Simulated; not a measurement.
# TiI3: what a guessed cell relaxes into, part 2 of 2

Aim: relax a trial structure of TiI3 and see where it ends.

DFT PBE, scalar-relativistic, plane waves, PAW. The steps go on from the part before.

### 4 Relaxation on the finer mesh

The end of the coarse run is made exact in the group found at a tolerance of 0.06 Å and reduced to its primitive cell.

Contents of input.yaml:

```yaml
crystal:
  lattice:
    - [0.0, 3.9097305304, 3.9097305304]
    - [3.9097305304, 0.0, 3.9097305304]
    - [3.9097305304, 3.9097305304, 0.0]
  atoms:
    - { symbol: Ti, position: [0.0, 0.0, 0.0], spin: 1.61 }
    - { symbol: I, position: [0.25, 0.25, 0.25], spin: -0.2 }
    - { symbol: I, position: [0.75, 0.75, 0.75], spin: -0.2 }
    - { symbol: I, position: [0.5, 0.5, 0.5], spin: -0.2 }
basis:
  ecutwfc: 420
kpoints:
  mp_grid: { grid: [10, 10, 10] }
hamiltonian:
  xc: pbe
scf:
  occupations: { method: gaussian, width: 0.1 }
output:
  forces: true
  stress: true
  eigenvalues: true
  populations: true
  write_density: true
  write_potential: true
  elf: true
  volumetric_format: npy
magnetization:
  spin_polarized: true
relax:
  adjacent_minimum: "off"
  f_tol: 0.01
  max_steps: 80
  cell: { stress_tol: 0.05 }
```

The run is started by

```bash
dft run input.yaml --threads 1 --pin off --max-ram 2048MiB --backend cpu --events-out ev --progress --plain --runs-dir out
```

Output (excerpt; [...] marks lines left out):

```text
Warning: RAYON_NUM_THREADS=1 ignored (pool sized by the plan → 1); use --threads N
[...]
Pseudopotentials: kind: paw
Pseudopotential: Ti, paw, valence charge 12, recommended cutoff 420 eV (normal), Ti.paw
Pseudopotential: I, paw, valence charge 17, recommended cutoff 420 eV (normal), I.paw
Functional definition: PBE
[...]
Crystal: 4 atoms, lattice volume = 119.528 Å³
Basis set: ecut = 420 eV, 2277 PW (Γ), exchange–correlation on 80×80×80 points (8 copies of the dense FFT grid, shifted against one another)
Bands: 40, of which v1, the nominal top of the filled ones, is band 32 counted from 1 (31 counted from 0)
Symmetry: 48 space group operations
Space group: Fm-3m (ITA 225), of the structure as read, at distance tolerance 4.9e-5 Å
Magnetic group: BNS 225.116 (UNI 1618), of the structure as read, at distance tolerance 4.9e-5 Å
k-points: 47 of 1000
[...]
Starting moments: Σ|m| = 2.21 μB on 4 of 4 sites
[...]
       -0.003839      -0.000000      -0.000000
       -0.000000      -0.003839      -0.000000
        0.000000       0.000000      -0.003839
  P = ⅓ Tr σ = -0.0038 GPa (-0.038 kbar)
--- Band table (eV; the first three rows and the last of 94) ---
[...]
--- Relaxed structure (1 steps of the walk, 1 accepted, 1 SCFs on fresh bases) ---
  F+E_penalty+E_count = -25037.48619533 eV   max|allowed force component| = 2.602e-18 eV/Å   (the final SCF, on the basis selected at the relaxed cell)
  cell:  # Å, volume = 119.5282 Å³
    - [0.0, 3.9097305304, 3.9097305304]
    - [3.9097305304, 0.0, 3.9097305304]
    - [3.9097305304, 3.9097305304, 0.0]
  atoms:
    - { symbol: Ti, position: [0.0, 0.0, 0.0] }
    - { symbol: I, position: [0.25, 0.25, 0.25] }
    - { symbol: I, position: [0.75, 0.75, 0.75] }
    - { symbol: I, position: [0.5, 0.5, 0.5] }
--- Löwdin populations: 4 sites ---
  site symbol       q [e]    m [muB]
     0     Ti     11.2056     1.6565
     1      I     17.1353    -0.1712
     2      I     17.1353    -0.1712
     3      I     17.2167    -0.3119
  spilling = 0.004873 (of n_electrons = 63.000000)
```

Run time: 77 s. Hardware: 1 thread of Arm Neoverse V1, shared host; peak memory 0.63 GiB.

The steps of the relaxation:

| step | E - E(step 1) (eV/cell) | largest force component (eV/Å) | pressure (GPa) | volume (Å³) |
| --- | --- | --- | --- | --- |
| 1 | 0.0000 | 0.0000 | 0.00 | 119.53 |
| 2 | 0.0000 | 0.0000 | 0.00 | 119.53 |

Step 1 is the start. Step 2 repeats the geometry before it on a plane-wave basis chosen anew for that cell, so its energy need not be comparable with the rows above.

Lengths and angles in the start's conventional setting:

|  | before | after | change |
| --- | --- | --- | --- |
| a (Å) | 7.819 | 7.819 | 0.0 % |
| b (Å) | 7.819 | 7.819 | 0.0 % |
| c (Å) | 7.819 | 7.819 | 0.0 % |
| volume (Å³/atom) | 29.88 | 29.88 | 0.0 % |
| shortest distance (Å) | 3.386 | 3.386 | 0.0 % |
| space group (0.01 Å) | Fm-3m | Fm-3m | same |

Forces and stress were held to the start's 48 operations: a distortion of lower symmetry was not tested.

By site:

| atom | moment in the atom's sphere (μB) | Löwdin electrons |
| --- | --- | --- |
| Ti1 | 1.46 | 11.21 |
| I2 | -0.14 | 17.14 |
| I3 | -0.14 | 17.14 |
| I4 | -0.26 | 17.22 |

The Löwdin counts miss 0.31 of the 63 electrons, which the atomic orbitals do not span, so they are no charges.

Axes a, b and c in the maps are those of this run's conventional cell (a, b, c = 7.819, 7.819, 7.819 Å).

Density in a lattice plane of the grid's cell (edges 7.82 and 7.82 Å, at 0.000 of the third edge), which holds Ti and I.

Ten even steps from ' ' (0.06 e/Å³) to '@' (19.03 e/Å³):
```
--::                  --++--                  ::
                                                
                                                
                                                
                                                
                                                
                                                
                                                
++--                  ::--::                  --
@@**..              ..==++==..              ..**
++--                  ::--::                  --
                                                
                                                
                                                
                                                
                                                
                                                
                                                
--::                  --++--                  ::
++==..              ..**@@**..              ..==
```
Columns run along the first of these edges and rows up along the second, over one cell in 24 and 20 even steps from the bottom left corner. Atoms in the plane (fractional): Ti at (0.00, 0.00), Ti at (0.50, 0.50), I at (0.00, 0.50), I at (0.50, 0.00).

ELF in the same plane.

Ten even steps from '0' (0.00) to '9' (0.78):
```
677211148874247884111277
862011015888788851011026
210111001589998510011101
111110000135653100001111
111000000011111000000011
653100001111111110000135
998510011101210111001589
788851011026862011015888
247884111277677211148874
936895111594049511159863
247884111277677211148874
788851011026862011015888
998510011101210111001589
653100001111111110000135
111000000011111000000011
111110000135653100001111
210111001589998510011101
862011015888788851011026
677211148874247884111277
049511159863936895111594
```
Columns run along the first of these edges and rows up along the second, over one cell in 24 and 20 even steps from the bottom left corner. Atoms in the plane (fractional): Ti at (0.00, 0.00), Ti at (0.50, 0.50), I at (0.00, 0.50), I at (0.50, 0.00).

Both are smooth fields of the valence electrons: close to the nuclei they are not physical.

Spin density (up less down) in a lattice plane of the grid's cell (edges 7.82 and 7.82 Å, at 0.000 of the third edge), which holds Ti and I.

Ten even steps from '0' (-0.03 e/Å³) to '9' (1.27 e/Å³):
```
731000000000000000000013
310000000000000000000001
000000000000000000000000
000000000000000000000000
000000000000000000000000
000000000000000000000000
000000000000000000000000
000000000001310000000000
000000000013731000000000
000000000147974100000000
000000000013731000000000
000000000001310000000000
000000000000000000000000
000000000000000000000000
000000000000000000000000
000000000000000000000000
000000000000000000000000
310000000000000000000001
731000000000000000000013
974100000000000000000147
```
Columns run along the first of these edges and rows up along the second, over one cell in 24 and 20 even steps from the bottom left corner. Atoms in the plane (fractional): Ti at (0.00, 0.00), Ti at (0.50, 0.50), I at (0.00, 0.50), I at (0.50, 0.00).

Outside the cores ELF peaks at 0.82 beside I, off the lines to its neighbours, 1.4 Å from I.

### 5 What came out

What follows sums up all 2 parts. Changes of volume or cell count from the first structure of part 1.

```
                              quantity                                                                      value
symmetry at the end (tolerance 0.05 Å)                                                space group Fm-3m (No. 225)
                     conventional cell  a = 7.819 Å, b = 7.819 Å, c = 7.819 Å, α = 90.00°, β = 90.00°, γ = 90.00°
                                volume                                                              29.88 Å³/atom
              energy over the elements                                                              +0.23 eV/atom
                       gap on the mesh                                                               none (metal)
                          total moment                                                               1.02 μB/cell
```

In words: The space group Fm-3m (No. 225) is kept, and the volume per atom shrinks by 27.3 % from the first guess. The formation energy is positive, so the separate elements lie lower. No finished test with a distortion of lower symmetry is shown, so the end may be a saddle point. The runs treat I without spin-orbit coupling. Other magnetic orders were not searched.
